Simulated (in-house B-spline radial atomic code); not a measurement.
# Es⁵⁰⁺: excited configurations

Aim: the energies of several excited configurations of Es⁵⁰⁺ above a reference configuration, each from its own self-consistent run.

The numbers are computed with in-house B-spline radial atomic code version 1 (Dirac-Hartree-Fock, average of configuration, Fermi nucleus, basis-set limit), except any that are marked as measured or tabulated.

### 1 What is computed

```
element       : einsteinium (Z = 99)
charge        : +50
electrons     : 49
configuration : [Kr] 4d10 4f3
Hamiltonian   : Dirac-Coulomb
nucleus       : Fermi, rms radius 5.850 fm
```

Outer shells as boxes (Hund's rule):

[Kr] 4d10 4f3
```
[Kr] core
4d [↑↓][↑↓][↑↓][↑↓][↑↓]
4f [↑ ][↑ ][↑ ][  ][  ][  ][  ]
```

The boxes draw the filling by Hund's rule, which heavy ions in jj coupling don't follow; these runs average over all states of the configuration.

The run's settings:

```ini
Z = 99
electrons = 49.0
configuration = [Kr] 4d10 4f3
hamiltonian = dirac
method = hf
spin_polarised = False
nucleus = fermi
rms_radius = 5.850476623640732
mass_number = 252
atomic_mass = 252.082979173
speed_of_light = 137.035999084
```

This reference run was done before. Its total energy is -32273.675251 hartree, and its levels are (the highest eight at most):

| orbital | occupation | energy (eV) | <r> (bohr) |
| --- | --- | --- | --- |
| 3d5/2 | 6 | -6754.59 | 0.1271 |
| 4s1/2 | 2 | -4042.90 | 0.2711 |
| 4p1/2 | 2 | -3850.24 | 0.2669 |
| 4p3/2 | 4 | -3437.14 | 0.2971 |
| 4d3/2 | 4 | -3137.04 | 0.2863 |
| 4d5/2 | 6 | -3058.59 | 0.2947 |
| 4f5/2 | 1.28571 | -2717.36 | 0.2674 |
| 4f7/2 | 1.71429 | -2694.04 | 0.2711 |

### 2 Run with [Kr] 4d10 4f2 5g1

Settings: those of step 1 with these lines changed.

```diff
@@ -2,3 +2,3 @@
 electrons = 49.0
-configuration = [Kr] 4d10 4f3
+configuration = [Kr] 4d10 4f2 5g1
 hamiltonian = dirac
```

The program writes no log. Results of the run, from its result record (rounded, main fields):

```text
{
  "status": "converged",
  "iterations": 8,
  "energy [hartree]": {"total": -32228.5198973, "kinetic": 41595.022155, "nuclear": -80478.5164119, "coulomb": 7085.37768533, "exact_exchange": -430.403325673},
  "breit [hartree]": {"gaunt": 53.97006, "retardation": -5.574384, "frequency_dependence": -1.43798},
  "qed [hartree]": {"self_energy": 46.92767, "uehling": -13.19059, "wichmann_kroll": 0.7588033},
  "recoil [hartree]": 0.03973056,
  "total_with_corrections [hartree]": -32147.0265808,
  "orbitals [hartree, bohr; first row names the columns]": [
    ["name", "occ", "eps", "<r>"],
    ["1s1/2", 2.0, -5214.4192, 0.012201],
    ["2s1/2", 2.0, -1081.2827, 0.050294],
    ["2p1/2", 2.0, -1047.5108, 0.040307],
    ["2p3/2", 4.0, -843.36258, 0.051494],
    ["3s1/2", 2.0, -346.88947, 0.13058],
    ["3p1/2", 2.0, -331.62356, 0.12213],
    ["3p3/2", 4.0, -282.49651, 0.14141],
    ["3d3/2", 4.0, -259.19636, 0.12143],
    ["3d5/2", 6.0, -249.73585, 0.12697],
    ["4s1/2", 2.0, -149.52098, 0.2704],
    ["4p1/2", 2.0, -142.44952, 0.26606],
    ["4p3/2", 4.0, -127.14879, 0.29609],
    ["4d3/2", 4.0, -116.146, 0.2851],
    ["4d5/2", 6.0, -113.23416, 0.29349],
    ["4f5/2", 0.85714, -100.89892, 0.26575],
    ["4f7/2", 1.1429, -100.02878, 0.2694],
    ["5g7/2", 0.44444, -54.181119, 0.49634],
    ["5g9/2", 0.55556, -54.087049, 0.49817]
  ],
  "sum_r [bohr^k]": {"-1": 813.183, "1": 8.921812, "2": 2.495633},
  "energy_minus_base [hartree]": 45.155354,
  "energy_minus_base_with_corrections [hartree]": 45.1342873
}
```

Wall time 1 s (1 thread, shared host).

energy_minus_base is the energy less that of the reference run.

### 3 Configuration [Kr] 4d9 4f3 8p1

Settings: those of step 2 with these lines changed.

```diff
@@ -2,3 +2,3 @@
 electrons = 49.0
-configuration = [Kr] 4d10 4f2 5g1
+configuration = [Kr] 4d9 4f3 8p1
 hamiltonian = dirac
```

From the record:

```text
{
  "status": "converged",
  "iterations": 8,
  "energy [hartree]": {"total": -32185.0103322, "kinetic": 41550.1179408, "nuclear": -80332.4456184, "coulomb": 7024.19397765, "exact_exchange": -426.876632248},
  "breit [hartree]": {"gaunt": 53.90219, "retardation": -5.565649, "frequency_dependence": -1.438335},
  "qed [hartree]": {"self_energy": 46.92884, "uehling": -13.19159, "wichmann_kroll": 0.7588658},
  "recoil [hartree]": 0.03961823,
  "total_with_corrections [hartree]": -32103.5763822,
  "orbitals [hartree, bohr; first row names the columns]": [
    ["name", "occ", "eps", "<r>"],
    ["1s1/2", 2.0, -5215.9151, 0.012201],
    ["2s1/2", 2.0, -1082.6832, 0.050288],
    ["2p1/2", 2.0, -1048.9449, 0.040302],
    ["2p3/2", 4.0, -844.75128, 0.051485],
    ["3s1/2", 2.0, -348.02221, 0.13056],
    ["3p1/2", 2.0, -332.77739, 0.12211],
    ["3p3/2", 4.0, -283.6333, 0.14139],
    ["3d3/2", 4.0, -260.35656, 0.12156],
    ["3d5/2", 6.0, -250.88585, 0.12712],
    ["4s1/2", 2.0, -150.62312, 0.27036],
    ["4p1/2", 2.0, -143.52468, 0.26601],
    ["4p3/2", 4.0, -128.22463, 0.29599],
    ["4d3/2", 3.6, -117.33883, 0.28479],
    ["4d5/2", 5.4, -114.42709, 0.29311],
    ["4f5/2", 1.2857, -101.96108, 0.26564],
    ["4f7/2", 1.7143, -101.09285, 0.26928],
    ["8p1/2", 0.33333, -25.575278, 1.48],
    ["8p3/2", 0.66667, -24.431402, 1.55]
  ],
  "sum_r [bohr^k]": {"-1": 811.7075, "1": 9.92592, "2": 4.806797},
  "energy_minus_base [hartree]": 88.6649191,
  "energy_minus_base_with_corrections [hartree]": 88.5844859
}
```

It took 0.92 s on 1 thread, shared host.

### 4 [Kr] 4d9 4f3 7f1

Settings: those of step 3 with these lines changed.

```diff
@@ -2,3 +2,3 @@
 electrons = 49.0
-configuration = [Kr] 4d9 4f3 8p1
+configuration = [Kr] 4d9 4f3 7f1
 hamiltonian = dirac
```

From the record:

```text
{
  "status": "converged",
  "iterations": 8,
  "energy [hartree]": {"total": -32189.2451577, "kinetic": 41552.4929438, "nuclear": -80350.0486361, "coulomb": 7035.23049479, "exact_exchange": -426.91996014},
  "breit [hartree]": {"gaunt": 53.88814, "retardation": -5.564005, "frequency_dependence": -1.437344},
  "qed [hartree]": {"self_energy": 46.92565, "uehling": -13.1912, "wichmann_kroll": 0.7588375},
  "recoil [hartree]": 0.03962035,
  "total_with_corrections [hartree]": -32107.8254514,
  "orbitals [hartree, bohr; first row names the columns]": [
    ["name", "occ", "eps", "<r>"],
    ["1s1/2", 2.0, -5215.7242, 0.012201],
    ["2s1/2", 2.0, -1082.4537, 0.050287],
    ["2p1/2", 2.0, -1048.7222, 0.040301],
    ["2p3/2", 4.0, -844.51984, 0.051484],
    ["3s1/2", 2.0, -347.77552, 0.13056],
    ["3p1/2", 2.0, -332.53034, 0.12212],
    ["3p3/2", 4.0, -283.38832, 0.14139],
    ["3d3/2", 4.0, -260.11187, 0.12156],
    ["3d5/2", 6.0, -250.64109, 0.12712],
    ["4s1/2", 2.0, -150.40098, 0.2704],
    ["4p1/2", 2.0, -143.30143, 0.26606],
    ["4p3/2", 4.0, -128.00785, 0.29605],
    ["4d3/2", 3.6, -117.12181, 0.28485],
    ["4d5/2", 5.4, -114.21152, 0.29318],
    ["4f5/2", 1.2857, -101.73949, 0.26568],
    ["4f7/2", 1.7143, -100.87198, 0.26932],
    ["7f5/2", 0.42857, -29.114621, 1.197],
    ["7f7/2", 0.57143, -28.998206, 1.2025]
  ],
  "sum_r [bohr^k]": {"-1": 811.8853, "1": 9.600571, "2": 3.834309},
  "energy_minus_base [hartree]": 84.4300937,
  "energy_minus_base_with_corrections [hartree]": 84.3354167
}
```

It took 0.93 s on 1 thread, shared host.

### 5 Run with [Kr] 4d9 4f3 6g1

Settings: those of step 4 with these lines changed.

```diff
@@ -2,3 +2,3 @@
 electrons = 49.0
-configuration = [Kr] 4d9 4f3 7f1
+configuration = [Kr] 4d9 4f3 6g1
 hamiltonian = dirac
```

From the record:

```text
{
  "status": "converged",
  "iterations": 8,
  "energy [hartree]": {"total": -32197.7437598, "kinetic": 41560.8958147, "nuclear": -80385.3414599, "coulomb": 7053.7048422, "exact_exchange": -427.002956769},
  "breit [hartree]": {"gaunt": 53.88213, "retardation": -5.562678, "frequency_dependence": -1.437346},
  "qed [hartree]": {"self_energy": 46.9258, "uehling": -13.19124, "wichmann_kroll": 0.7588398},
  "recoil [hartree]": 0.03966132,
  "total_with_corrections [hartree]": -32116.3285903,
  "orbitals [hartree, bohr; first row names the columns]": [
    ["name", "occ", "eps", "<r>"],
    ["1s1/2", 2.0, -5215.3683, 0.012201],
    ["2s1/2", 2.0, -1082.0977, 0.050287],
    ["2p1/2", 2.0, -1048.3665, 0.040301],
    ["2p3/2", 4.0, -844.16349, 0.051484],
    ["3s1/2", 2.0, -347.39313, 0.13056],
    ["3p1/2", 2.0, -332.15097, 0.12211],
    ["3p3/2", 4.0, -283.00075, 0.14138],
    ["3d3/2", 4.0, -259.73243, 0.12155],
    ["3d5/2", 6.0, -250.25959, 0.12711],
    ["4s1/2", 2.0, -149.99764, 0.27043],
    ["4p1/2", 2.0, -142.89901, 0.26609],
    ["4p3/2", 4.0, -127.6108, 0.29611],
    ["4d3/2", 3.6, -116.72548, 0.28491],
    ["4d5/2", 5.4, -113.81664, 0.29325],
    ["4f5/2", 1.2857, -101.34205, 0.26578],
    ["4f7/2", 1.7143, -100.47462, 0.26943],
    ["6g7/2", 0.44444, -37.584143, 0.81334],
    ["6g9/2", 0.55556, -37.517792, 0.81563]
  ],
  "sum_r [bohr^k]": {"-1": 812.2418, "1": 9.216151, "2": 2.959476},
  "energy_minus_base [hartree]": 75.9314915,
  "energy_minus_base_with_corrections [hartree]": 75.8322778
}
```

Run time: 1 s. Hardware: 1 thread, shared host.

### 6 Run with [Kr] 4d9 4f3 5p1

Settings: those of step 5 with these lines changed.

```diff
@@ -2,3 +2,3 @@
 electrons = 49.0
-configuration = [Kr] 4d9 4f3 6g1
+configuration = [Kr] 4d9 4f3 5p1
 hamiltonian = dirac
```

From the record:

```text
{
  "status": "converged",
  "iterations": 8,
  "energy [hartree]": {"total": -32233.498612, "kinetic": 41605.8214427, "nuclear": -80501.8055808, "coulomb": 7090.14679418, "exact_exchange": -427.66126806},
  "breit [hartree]": {"gaunt": 53.98543, "retardation": -5.578731, "frequency_dependence": -1.441686},
  "qed [hartree]": {"self_energy": 46.9382, "uehling": -13.19249, "wichmann_kroll": 0.7589425},
  "recoil [hartree]": 0.0396374,
  "total_with_corrections [hartree]": -32151.9893037,
  "orbitals [hartree, bohr; first row names the columns]": [
    ["name", "occ", "eps", "<r>"],
    ["1s1/2", 2.0, -5214.2464, 0.012201],
    ["2s1/2", 2.0, -1081.1465, 0.050291],
    ["2p1/2", 2.0, -1047.3876, 0.040304],
    ["2p3/2", 4.0, -843.22265, 0.051488],
    ["3s1/2", 2.0, -346.62345, 0.13059],
    ["3p1/2", 2.0, -331.37266, 0.12214],
    ["3p3/2", 4.0, -282.25207, 0.14142],
    ["3d3/2", 4.0, -258.9427, 0.1216],
    ["3d5/2", 6.0, -249.47927, 0.12716],
    ["4s1/2", 2.0, -149.39846, 0.27055],
    ["4p1/2", 2.0, -142.30176, 0.26622],
    ["4p3/2", 4.0, -127.0341, 0.29634],
    ["4d3/2", 3.6, -116.12022, 0.28522],
    ["4d5/2", 5.4, -113.21699, 0.29356],
    ["4f5/2", 1.2857, -100.71546, 0.26613],
    ["4f7/2", 1.7143, -99.850567, 0.26978],
    ["5p1/2", 0.33333, -77.279875, 0.48261],
    ["5p3/2", 0.66667, -71.324196, 0.5246]
  ],
  "sum_r [bohr^k]": {"-1": 813.4182, "1": 8.918117, "2": 2.503638},
  "energy_minus_base [hartree]": 40.1766393,
  "energy_minus_base_with_corrections [hartree]": 40.1715644
}
```

Run time: 0.85 s. Hardware: 1 thread, shared host.

### 7 The excitation energies

| net move | configuration | energy above the reference (eV) | with Breit, QED, recoil (eV) | largest <r> (bohr) |
| --- | --- | --- | --- | --- |
| 4d → 5p | [Kr] 4d9 4f3 5p1 | 1093.26 | 1093.12 | 0.525 |
| 4f → 5g | [Kr] 4d10 4f2 5g1 | 1228.74 | 1228.17 | 0.498 |
| 4d → 6g | [Kr] 4d9 4f3 6g1 | 2066.20 | 2063.50 | 0.816 |
| 4d → 7f | [Kr] 4d9 4f3 7f1 | 2297.46 | 2294.88 | 1.20 |
| 4d → 8p | [Kr] 4d9 4f3 8p1 | 2412.70 | 2410.51 | 1.55 |

Quantum defects of the promoted electron, δ = n − ζ/√(−2ε) with ζ = 51 and ε its orbital energy in hartree:

| promotion | δ |
| --- | --- |
| 4d → 5p | 0.788 |
| 4f → 5g | 0.098 |
| 4d → 6g | 0.115 |
| 4d → 7f | 0.309 |
| 4d → 8p | 0.760 |

What this shows: At the bottom stands 4d → 5p (1093.26 eV), at the top 4d → 8p (2412.70 eV). Two partly filled shells share a symmetry and can mix in the average, which may lower the energy, for: 4d → 7f. These are averages over configurations, without correlation, not spectroscopic levels.
